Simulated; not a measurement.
# Ti: straining the crystal, uniaxial strain along c, part 2 of 3

A series on Ti: uniaxial strain along c, -3 to +3 %; the lengths of a and b and the atoms relax, the angles are held. Wanted: energy, stress and any gap along the series.

DFT PBEsol, scalar-relativistic, plane waves, PAW. The steps go on from the part before.

**7. Strain +2.0 %**

input.yaml reads:

```yaml
crystal:
  lattice:
    - [3.1941809651, 0.0, 0.0]
    - [0.0, 3.1941809651, 0.0]
    - [0.0, 0.0, 3.2744367683]
  atoms:
    - { symbol: Ti, position: [0.0, 0.0, 0.0] }
    - { symbol: Ti, position: [0.5, 0.5, 0.5] }
basis:
  ecutwfc: 420
kpoints:
  mp_grid: { grid: [16, 16, 16] }
hamiltonian:
  xc: pbesol
scf:
  occupations: { method: gaussian, width: 0.1 }
output:
  forces: true
  stress: true
  eigenvalues: true
relax:
  adjacent_minimum: "off"
  f_tol: 0.008
  max_steps: 40
  cell: { stress_tol: 0.015, fix: [c, angles] }
```

On the command line:

```bash
> dft run input.yaml --threads 1 --pin off --max-ram 2560MiB --backend cpu --events-out ev --progress --plain --runs-dir out
```

Log:

```text
Warning: RAYON_NUM_THREADS=1 ignored (pool sized by the plan → 1); use --threads N
Engine: dft, aarch64-unknown-linux-gnu
Pseudopotentials: kind: paw
Pseudopotential: Ti, paw, valence charge 12, recommended cutoff 420 eV (normal), Ti.paw
Functional definition: PBEsol
  exchange = pbesol_x
  correlation = pbesol_c
Crystal: 2 atoms, lattice volume = 33.408 Å³
Basis set: ecut = 420 eV, 643 PW (Γ), exchange–correlation on 48×48×48 points (8 copies of the dense FFT grid, shifted against one another)
Bands: 16, of which v1, the nominal top of the filled ones, is band 12 counted from 1 (11 counted from 0)
Symmetry: 32 space group operations
Space group: I4/mmm (ITA 139), of the structure as read, at distance tolerance 3.2e-5 Å
k-points: 405 of 4096
Non-local potential: Ti, projectors of the file, l = 0: 3, l = 1: 2, l = 2: 3, l = 3: 1
PAW form: soft (Blöchl's): semilocal exchange-correlation on the pseudo side does not see the compensation charge
PAW frozen core: Ti, regenerated for the run's functional, and the local potential with it (the file was generated under x = pbe(κ = 0.804, μ = 0.2195149727645171), c = pbe(β = 0.06672455060314922))
PAW one-centre angular grid: Ti, 590 points (default); XC on 64 Gauss nodes
Initial density: superposition of atomic densities (neutral atoms: chi_scale 0, normalization atom), corrected by the library's trained network
Initial wavefunctions: pseudopotential atomic-orbital guess
Functional: x = pbesol(κ = 0.804, μ = 0.12345679012345678), c = pbesol(β = 0.046)
SCF iter   1: F=—  HF=-4947.598032 eV  |F-HF|=—  |Δ(HF+E_count)|=         —  Δρ=5.32e-3  dr2=5.65e-3  ethr=1.77e-3  ⟨swp⟩=3.6  Hψ=26616  notcnv=0
preconditioner: auto → none  [metal: Δε(μ)=0.004 eV  Ē_g=3.002 eV  σ=0.100 eV  W_gap=0.02  n_scr=6 (ndim 8)  ℏωp=18.2 eV  f_vac=0.000  D(μ)=4.21/eV (n_scr^D=64)  sad-step TF]
SCF iter   2: F=—  HF=-4947.596009 eV  |F-HF|=—  |Δ(HF+E_count)|=   2.02e-3  Δρ=2.34e-3  dr2=1.00e-3  ethr=2.36e-5  ⟨swp⟩=2.0  Hψ=12287  notcnv=0
SCF iter   3: F=—  HF=-4947.595807 eV  |F-HF|=—  |Δ(HF+E_count)|=   2.02e-4  Δρ=3.03e-4  dr2=1.46e-5  ethr=4.18e-6  ⟨swp⟩=3.0  Hψ=11552  notcnv=0
SCF iter   4: F=—  HF=-4947.595769 eV  |F-HF|=—  |Δ(HF+E_count)|=   3.76e-5  Δρ=1.13e-5  dr2=3.57e-8  ethr=6.08e-8  ⟨swp⟩=1.0  Hψ=6425  notcnv=0
iter 5 did not close the SCF: its close was put off for the readings that it lacked (scf_convergence_deferred on its scf_iter line)
SCF iter   5: F=-4947.595769 eV  HF=-4947.595769 eV  |F-HF|=2.45e-10  |Δ(HF+E_count)|=   2.37e-9  Δρ=1.88e-6  dr2=5.37e-10  ethr=1.49e-10  ⟨swp⟩=2.7  Hψ=10797  notcnv=0
SCF iter   6: F=-4947.595769 eV  HF=-4947.595769 eV  |F-HF|=2.73e-12  |Δ(HF+E_count)|=  1.11e-10  Δρ=1.91e-7  dr2=4.82e-12  ethr=2.24e-12  ⟨swp⟩=1.5  Hψ=20174  notcnv=0
SCF 1 converged in 6 iterations: F = -4947.595769 eV  dr2 = 4.82e-12
relax step   1: F+E_penalty+E_count = -4947.59576940 eV  Δ(F+E_penalty+E_count) = +0.000e0 eV  max|allowed force component| = 1.528e-30 eV/Å  Δτ_max = 0.0000 Å  P = -1.153 GPa  Ω = 33.408 Å³  fix = [c, alpha, beta, gamma]  reactions: c -0.889 GPa  (6 SCF iters, dr2 threshold 1.00e-7 eV, accepted)
[... 14 lines left out ...]
relax step   2: F+E_penalty+E_count = -4947.59699587 eV  Δ(F+E_penalty+E_count) = -1.226e-3 eV  max|allowed force component| = 8.875e-31 eV/Å  Δτ_max = 0.0000 Å  P = +0.797 GPa  Ω = 32.839 Å³  energy of the carried Pulay correction = +3.776e-5 eV  fix = [c, alpha, beta, gamma]  reactions: c +1.104 GPa  (6 SCF iters, dr2 threshold 2.00e-7 eV, accepted)
[... 13 lines left out ...]
relax step   3: F+E_penalty+E_count = -4947.59735313 eV  Δ(F+E_penalty+E_count) = -3.573e-4 eV  max|allowed force component| = 3.525e-30 eV/Å  Δτ_max = 0.0000 Å  P = +0.135 GPa  Ω = 33.027 Å³  energy of the carried Pulay correction = +2.519e-5 eV  fix = [c, alpha, beta, gamma]  reactions: c +0.431 GPa  (6 SCF iters, dr2 threshold 2.00e-7 eV, accepted)
[... 16 lines left out ...]
relax step   4: F+E_penalty+E_count = -4947.59732947 eV  Δ(F+E_penalty+E_count) = +2.366e-5 eV  max|allowed force component| = 3.081e-30 eV/Å  Δτ_max = 0.0000 Å  P = +0.135 GPa  Ω = 33.027 Å³  fix = [c, alpha, beta, gamma]  reactions: c +0.431 GPa  stress off target by 1.24e-2 GPa on what of the cell is left free  SCF on the basis re-selected at this cell (its energy is not comparable with the rows above)  (8 SCF iters)
basis re-selected at this cell: Δ(F+E_penalty+E_count) = +2.366e-5 eV, ΔP = +0.000 GPa vs the last step (what re-selecting the basis moved, of the pressure what is left beyond the Pulay correction that the steps carried, after the strain that the cell walked since its last selection, with what the two solves' SCF thresholds leave and, on support functions, any second-order correction that the steps lacked; it is no measure of the basis error at this ecutwfc). This SCF's stress stands 1.24e-2 GPa from its target on what of the cell is left free (relax.cell.stress_tol is 1.50e-2 GPa) and its largest allowed force component is 3.08e-30 eV/Å (relax.f_tol is 8.00e-3 eV/Å): within both
SCF converged after 8 iterations
Free energy (F): -4947.597329 eV
Harris-Foulkes:  -4947.597329 eV  (|F-HF|=1.82e-12)
Internal energy: -4947.576591 eV  (E = F + TS)
E sigma→0 (E₀):  -4947.586960 eV
Entropy (-TS):   -0.020738 eV (-10.369 meV/atom)
Fermi energy:    13.797890 eV
--- Per-component energies (eV) ---
  E_band       = -293.292818
  E_kinetic    = 547.406494
  E_local      = -1572.189192  (includes V_loc(G=0)·N_el)
  E_nonlocal   = 19.625596
  E_hartree    = 648.928333
  E_xc         = -193.994712
  E_vxc        = -243.811617  (∫ρ·V_xc dr)
  E_paw        = -2045.685529  (= ΣΔE_a)
  E_vpaw       = -342.181003  (= ΣTr[D̂ρ^β])
  E_aug_tail   = 0.000238  (compensation charges beyond the density's cutoff)
  E_ewald      = -2351.946587
  E_core_change = 0.278769  (= ΣΔE_core)
  E_smearing   = -0.020738  (= −TS)
  E_closure    = 0.000000  (closes the sum)
  Σ components = -4947.597329   (vs F -4947.597329, Δ=0.00e0)
--- Forces (eV/Å), atoms counted from 1 ---
  atom   1  Ti    -0.00000000     0.00000000     0.00000000
  atom   2  Ti    -0.00000000    -0.00000000    -0.00000000
  max |Σ_I F_I| component: 2.54e-28 eV/Å
--- Stress (GPa, compression-positive) ---
       -0.012427       0.000000       0.000000
        0.000000      -0.012427       0.000000
        0.000000       0.000000       0.430806
  P = ⅓ Tr σ = 0.1353 GPa (1.353 kbar)
--- Band table (eV; the first three rows and the last of 405) ---
  k-point 0: bands = ["-42.3576", "-42.0778", "-18.8411", "-18.7931", "-18.7931", "-18.2608", "-18.2608", "-18.2597", "7.7664", "11.4680", "11.5576", "14.7592", "14.7592", "14.9867", "16.5813", "16.8478"]
  k-point 1: bands = ["-42.3546", "-42.0801", "-18.8403", "-18.7878", "-18.7878", "-18.2704", "-18.2656", "-18.2656", "7.8340", "11.5024", "11.5952", "14.7570", "14.7570", "15.0115", "16.5175", "16.8643"]
  k-point 2: bands = ["-42.3457", "-42.0871", "-18.8375", "-18.7720", "-18.7720", "-18.3013", "-18.2801", "-18.2801", "8.0341", "11.5973", "11.7072", "14.7531", "14.7531", "15.0855", "16.3311", "16.9110"]
  k-point 404: bands = ["-42.1784", "-42.1784", "-18.6688", "-18.6688", "-18.6688", "-18.6688", "-18.6458", "-18.6458", "13.0835", "13.0835", "13.2082", "13.2082", "13.2082", "13.2082", "17.0914", "17.0914"]
--- Relaxed structure (3 steps of the walk, 3 accepted, 1 SCFs on fresh bases) ---
  F+E_penalty+E_count = -4947.59732947 eV   max|allowed force component| = 3.081e-30 eV/Å   (the final SCF, on the basis selected at the relaxed cell)
  cell:  # Å, volume = 33.0272 Å³
    - [3.1759047260950473, 3.9932162547556234e-97, 0.0]
    - [3.9932162547556234e-97, 3.1759047260950473, 0.0]
    - [0.0, 0.0, 3.2744367683]
  atoms:
    - { symbol: Ti, position: [0.0, 0.0, 0.0] }
    - { symbol: Ti, position: [0.5, 0.5, 0.5000000000000001] }
```

Wall time 43 s (1 thread of Arm Neoverse V2, shared host); peak memory 0.48 GiB.

Relaxation path:

```
step  E - E(step 1) (eV/cell)  largest force component (eV/Å)  pressure (GPa)  volume (Å³)
   1                   0.0000                          0.0000           -1.15        33.41
   2                  -0.0012                          0.0000            0.80        32.84
   3                  -0.0016                          0.0000            0.13        33.03
   4                  -0.0016                          0.0000            0.14        33.03
```

Step 1 is the start. Step 4 repeats the geometry before it on a plane-wave basis chosen anew for that cell, so its energy need not be comparable with the rows above.

|  | before | after | change |
| --- | --- | --- | --- |
| a (Å) | 3.194 | 3.176 | -0.6 % |
| b (Å) | 3.194 | 3.176 | -0.6 % |
| c (Å) | 3.274 | 3.274 | 0.0 % |
| volume (Å³/atom) | 16.70 | 16.51 | -1.1 % |
| shortest distance (Å) | 2.790 | 2.779 | -0.4 % |
| space group (0.01 Å) | I4/mmm | I4/mmm | same |

Forces and stress were held to the start's 32 operations: a distortion of lower symmetry was not tested.

**8. Changed: xc rpbe, n_extra_bands 2, ecutwfc left out**

input.yaml reads:

```yaml
crystal:
  lattice:
    - [3.1759047261, 0.0, 0.0]
    - [0.0, 3.1759047261, 0.0]
    - [0.0, 0.0, 3.2744367683]
  atoms:
    - { symbol: Ti, position: [0.0, 0.0, 0.0] }
    - { symbol: Ti, position: [0.5, 0.5, 0.5] }
kpoints:
  mp_grid: { grid: [16, 16, 16] }
hamiltonian:
  xc: rpbe
scf:
  occupations: { method: gaussian, width: 0.1 }
  n_extra_bands: 2
output:
  forces: true
  eigenvalues: true
  stress: true
```

On the command line:

```bash
> dft run input.yaml --threads 1 --pin off --max-ram 2560MiB --backend cpu --events-out ev --progress --plain --runs-dir out
```

Log (excerpt; [...] marks lines left out):

```text
Warning: RAYON_NUM_THREADS=1 ignored (pool sized by the plan → 1); use --threads N
scf.n_extra_bands = 2 over 12 filled bands (N_el = 24.0): the run solves 14 bands
[...]
[... 3 set-up lines as earlier in the session ...]
[...]
Crystal: 2 atoms, lattice volume = 33.027 Å³
[...]
  atom   2  Ti     0.00000000     0.00000000     0.00000000
[...]
--- Stress (GPa, compression-positive) ---
        8.290679       0.000000       0.000000
        0.000000       8.290679       0.000000
        0.000000       0.000000       8.761279
  P = ⅓ Tr σ = 8.4475 GPa (84.475 kbar)
--- Band table (eV; the first three rows and the last of 405) ---
  k-point 0: bands = ["-42.4873", "-42.2162", "-18.7994", "-18.7525", "-18.7525", "-18.2328", "-18.2328", "-18.2317", "8.0053", "11.7122", "11.8003", "15.0204", "15.0204", "15.2493"]
[...]
```

It took 9.8 s on 1 thread of Arm Neoverse V2, shared host; peak memory 0.43 GiB.

| run | ending | energy change | pressure (GPa) | gap (eV) | force (eV/Å) | cycles | time |
| --- | --- | --- | --- | --- | --- | --- | --- |
| step 7 | converged | - | 0.1 | 0.00 | 0.00 | - | 43 s |
| variant | converged | not comparable | 8.4 | 0.00 | 0.00 | 6 | 9.8 s |

A change of functional puts the total energy on another scale; the pressure goes from 0.1 to 8.4 GPa. At this fixed cell a higher pressure means that this functional prefers a larger volume than the reference.

**9. At -3.0 %**

input.yaml: that of step 7 with these lines changed.

```diff
@@ -2,5 +2,5 @@
   lattice:
-    - [3.1941809651, 0.0, 0.0]
-    - [0.0, 3.1941809651, 0.0]
-    - [0.0, 0.0, 3.2744367683]
+    - [3.2343088667, 0.0, 0.0]
+    - [0.0, 3.2343088667, 0.0]
+    - [0.0, 0.0, 3.113925162]
   atoms:
```

On the command line:

```bash
> dft run input.yaml --threads 1 --pin off --max-ram 2560MiB --backend cpu --events-out ev --progress --plain --runs-dir out
```

Log:

```text
Warning: RAYON_NUM_THREADS=1 ignored (pool sized by the plan → 1); use --threads N
[... 6 set-up lines as earlier in the session ...]
Crystal: 2 atoms, lattice volume = 32.574 Å³
Basis set: ecut = 420 eV, 627 PW (Γ), exchange–correlation on 48×48×48 points (8 copies of the dense FFT grid, shifted against one another)
Bands: 16, of which v1, the nominal top of the filled ones, is band 12 counted from 1 (11 counted from 0)
[... 2 set-up lines as earlier in the session ...]
k-points: 405 of 4096
[... 7 set-up lines as earlier in the session ...]
SCF iter   1: F=—  HF=-4947.597964 eV  |F-HF|=—  |Δ(HF+E_count)|=         —  Δρ=5.43e-3  dr2=5.75e-3  ethr=1.77e-3  ⟨swp⟩=3.6  Hψ=26668  notcnv=0
preconditioner: auto → none  [metal: Δε(μ)=0.001 eV  Ē_g=3.068 eV  σ=0.100 eV  W_gap=0.00  n_scr=6 (ndim 8)  ℏωp=18.4 eV  f_vac=0.000  D(μ)=4.15/eV (n_scr^D=72)  sad-step TF]
SCF iter   2: F=—  HF=-4947.595925 eV  |F-HF|=—  |Δ(HF+E_count)|=   2.04e-3  Δρ=2.42e-3  dr2=1.06e-3  ethr=2.40e-5  ⟨swp⟩=1.9  Hψ=12173  notcnv=0
SCF iter   3: F=—  HF=-4947.595691 eV  |F-HF|=—  |Δ(HF+E_count)|=   2.34e-4  Δρ=2.87e-4  dr2=1.23e-5  ethr=4.44e-6  ⟨swp⟩=3.0  Hψ=11604  notcnv=0
SCF iter   4: F=—  HF=-4947.595664 eV  |F-HF|=—  |Δ(HF+E_count)|=   2.69e-5  Δρ=2.05e-5  dr2=8.57e-8  ethr=5.12e-8  ⟨swp⟩=1.7  Hψ=7132  notcnv=0
iter 5 did not close the SCF: its close was put off for the readings that it lacked (scf_convergence_deferred on its scf_iter line)
SCF iter   5: F=-4947.595664 eV  HF=-4947.595664 eV  |F-HF|=4.14e-10  |Δ(HF+E_count)|=   1.13e-8  Δρ=2.11e-6  dr2=1.01e-9  ethr=3.57e-10  ⟨swp⟩=2.5  Hψ=11426  notcnv=0
SCF iter   6: F=-4947.595664 eV  HF=-4947.595664 eV  |F-HF|=0.00e0  |Δ(HF+E_count)|=  5.04e-10  Δρ=2.38e-7  dr2=1.08e-11  ethr=4.19e-12  ⟨swp⟩=1.5  Hψ=20354  notcnv=0
SCF 1 converged in 6 iterations: F = -4947.595664 eV  dr2 = 1.08e-11
relax step   1: F+E_penalty+E_count = -4947.59566426 eV  Δ(F+E_penalty+E_count) = +0.000e0 eV  max|allowed force component| = 1.874e-30 eV/Å  Δτ_max = 0.0000 Å  P = +1.759 GPa  Ω = 32.574 Å³  fix = [c, alpha, beta, gamma]  reactions: c +1.164 GPa  (6 SCF iters, dr2 threshold 1.00e-7 eV, accepted)
[... 15 lines left out ...]
relax step   2: F+E_penalty+E_count = -4947.59939579 eV  Δ(F+E_penalty+E_count) = -3.732e-3 eV  max|allowed force component| = 6.409e-29 eV/Å  Δτ_max = 0.0000 Å  P = -0.960 GPa  Ω = 33.369 Å³  energy of the carried Pulay correction = -5.533e-5 eV  fix = [c, alpha, beta, gamma]  reactions: c -1.924 GPa  (6 SCF iters, dr2 threshold 2.00e-7 eV, accepted)
[... 13 lines left out ...]
relax step   3: F+E_penalty+E_count = -4947.59964169 eV  Δ(F+E_penalty+E_count) = -2.459e-4 eV  max|allowed force component| = 3.229e-30 eV/Å  Δτ_max = 0.0000 Å  P = -0.461 GPa  Ω = 33.217 Å³  energy of the carried Pulay correction = -4.485e-5 eV  fix = [c, alpha, beta, gamma]  reactions: c -1.350 GPa  (6 SCF iters, dr2 threshold 2.00e-7 eV, accepted)
[... 15 lines left out ...]
relax step   4: F+E_penalty+E_count = -4947.59964233 eV  Δ(F+E_penalty+E_count) = -6.419e-7 eV  max|allowed force component| = 1.302e-29 eV/Å  Δτ_max = 0.0000 Å  P = -0.444 GPa  Ω = 33.212 Å³  energy of the carried Pulay correction = -4.449e-5 eV  fix = [c, alpha, beta, gamma]  reactions: c -1.331 GPa  (7 SCF iters, dr2 threshold 6.84e-10 eV, accepted)
[... 15 lines left out ...]
relax step   5: F+E_penalty+E_count = -4947.59968669 eV  Δ(F+E_penalty+E_count) = -4.436e-5 eV  max|allowed force component| = 8.283e-30 eV/Å  Δτ_max = 0.0000 Å  P = -0.442 GPa  Ω = 33.212 Å³  fix = [c, alpha, beta, gamma]  reactions: c -1.330 GPa  stress off target by 2.36e-3 GPa on what of the cell is left free  SCF on the basis re-selected at this cell (its energy is not comparable with the rows above)  (8 SCF iters)
basis re-selected at this cell: Δ(F+E_penalty+E_count) = -4.436e-5 eV, ΔP = +0.002 GPa vs the last step (what re-selecting the basis moved, of the pressure what is left beyond the Pulay correction that the steps carried, after the strain that the cell walked since its last selection, with what the two solves' SCF thresholds leave and, on support functions, any second-order correction that the steps lacked; it is no measure of the basis error at this ecutwfc). This SCF's stress stands 2.36e-3 GPa from its target on what of the cell is left free (relax.cell.stress_tol is 1.50e-2 GPa) and its largest allowed force component is 8.28e-30 eV/Å (relax.f_tol is 8.00e-3 eV/Å): within both
SCF converged after 8 iterations
Free energy (F): -4947.599687 eV
Harris-Foulkes:  -4947.599687 eV  (|F-HF|=0.00e0)
Internal energy: -4947.578072 eV  (E = F + TS)
E sigma→0 (E₀):  -4947.588879 eV
Entropy (-TS):   -0.021615 eV (-10.807 meV/atom)
Fermi energy:    13.712658 eV
--- Per-component energies (eV) ---
  E_band       = -295.686971
  E_kinetic    = 547.074781
  E_local      = -1578.405869  (includes V_loc(G=0)·N_el)
  E_nonlocal   = 19.569506
  E_hartree    = 650.910318
  E_xc         = -193.893401
  E_vxc        = -243.675753  (∫ρ·V_xc dr)
  E_paw        = -2045.619299  (= ΣΔE_a)
  E_vpaw       = -342.070515  (= ΣTr[D̂ρ^β])
  E_aug_tail   = 0.000244  (compensation charges beyond the density's cutoff)
  E_ewald      = -2347.493120
  E_core_change = 0.278769  (= ΣΔE_core)
  E_smearing   = -0.021615  (= −TS)
  E_closure    = 0.000000  (closes the sum)
  Σ components = -4947.599687   (vs F -4947.599687, Δ=0.00e0)
--- Forces (eV/Å), atoms counted from 1 ---
  atom   1  Ti     0.00000000     0.00000000     0.00000000
  atom   2  Ti    -0.00000000     0.00000000    -0.00000000
  max |Σ_I F_I| component: 3.39e-29 eV/Å
--- Stress (GPa, compression-positive) ---
        0.002359      -0.000000      -0.000000
       -0.000000       0.002359       0.000000
       -0.000000       0.000000      -1.329991
  P = ⅓ Tr σ = -0.4418 GPa (-4.418 kbar)
--- Band table (eV; the first three rows and the last of 405) ---
  k-point 0: bands = ["-42.4620", "-42.1892", "-18.9343", "-18.9343", "-18.8622", "-18.3727", "-18.3717", "-18.3717", "7.6867", "11.3766", "11.5086", "14.4970", "14.8692", "14.8692", "16.3747", "16.8140"]
  k-point 1: bands = ["-42.4588", "-42.1911", "-18.9284", "-18.9284", "-18.8652", "-18.3854", "-18.3765", "-18.3765", "7.7615", "11.4186", "11.5527", "14.5260", "14.8523", "14.8523", "16.4100", "16.7499"]
  k-point 2: bands = ["-42.4491", "-42.1969", "-18.9109", "-18.9109", "-18.8731", "-18.4221", "-18.3910", "-18.3910", "7.9824", "11.5441", "11.6746", "14.6124", "14.8068", "14.8068", "16.5134", "16.5613"]
  k-point 404: bands = ["-42.2864", "-42.2864", "-18.7961", "-18.7961", "-18.7514", "-18.7514", "-18.7514", "-18.7514", "13.0100", "13.0100", "13.0100", "13.0100", "13.2118", "13.2118", "16.9514", "16.9514"]
--- Relaxed structure (4 steps of the walk, 4 accepted, 1 SCFs on fresh bases) ---
  F+E_penalty+E_count = -4947.59968669 eV   max|allowed force component| = 8.283e-30 eV/Å   (the final SCF, on the basis selected at the relaxed cell)
  cell:  # Å, volume = 33.2117 Å³
    - [3.26581555862141, 3.5415325577335445e-97, -1.276978341086346e-112]
    - [3.5415325577335445e-97, 3.26581555862141, -7.725801142410172e-128]
    - [-1.2294481298859285e-112, -7.438240305881972e-128, 3.113925162]
  atoms:
    - { symbol: Ti, position: [0.0, 0.0, 0.0] }
    - { symbol: Ti, position: [0.49999999999999994, 0.49999999999999994, 0.49999999999999994] }
```

Wall time 55 s (1 thread of Arm Neoverse V2, shared host); peak memory 0.47 GiB.

The steps of the relaxation:

```csv
step,energy from step 1 (eV/cell),largest force component (eV/Å),pressure (GPa),volume (Å³)
1,0.0000,0.0000,1.76,32.57
2,-0.0037,0.0000,-0.96,33.37
3,-0.0040,0.0000,-0.46,33.22
4,-0.0040,0.0000,-0.44,33.21
5,-0.0040,0.0000,-0.44,33.21
```

Step 1 is the start. Step 5 repeats the geometry before it on a plane-wave basis chosen anew for that cell, so its energy need not be comparable with the rows above.

|  | before | after | change |
| --- | --- | --- | --- |
| a (Å) | 3.234 | 3.266 | +1.0 % |
| b (Å) | 3.234 | 3.266 | +1.0 % |
| c (Å) | 3.114 | 3.114 | 0.0 % |
| volume (Å³/atom) | 16.29 | 16.61 | +2.0 % |
| shortest distance (Å) | 2.767 | 2.785 | +0.7 % |
| space group (0.01 Å) | I4/mmm | I4/mmm | same |

The run keeps the 32 symmetry operations of the start, so it could not have lowered the symmetry.

(Continued in part 3 of 3.)
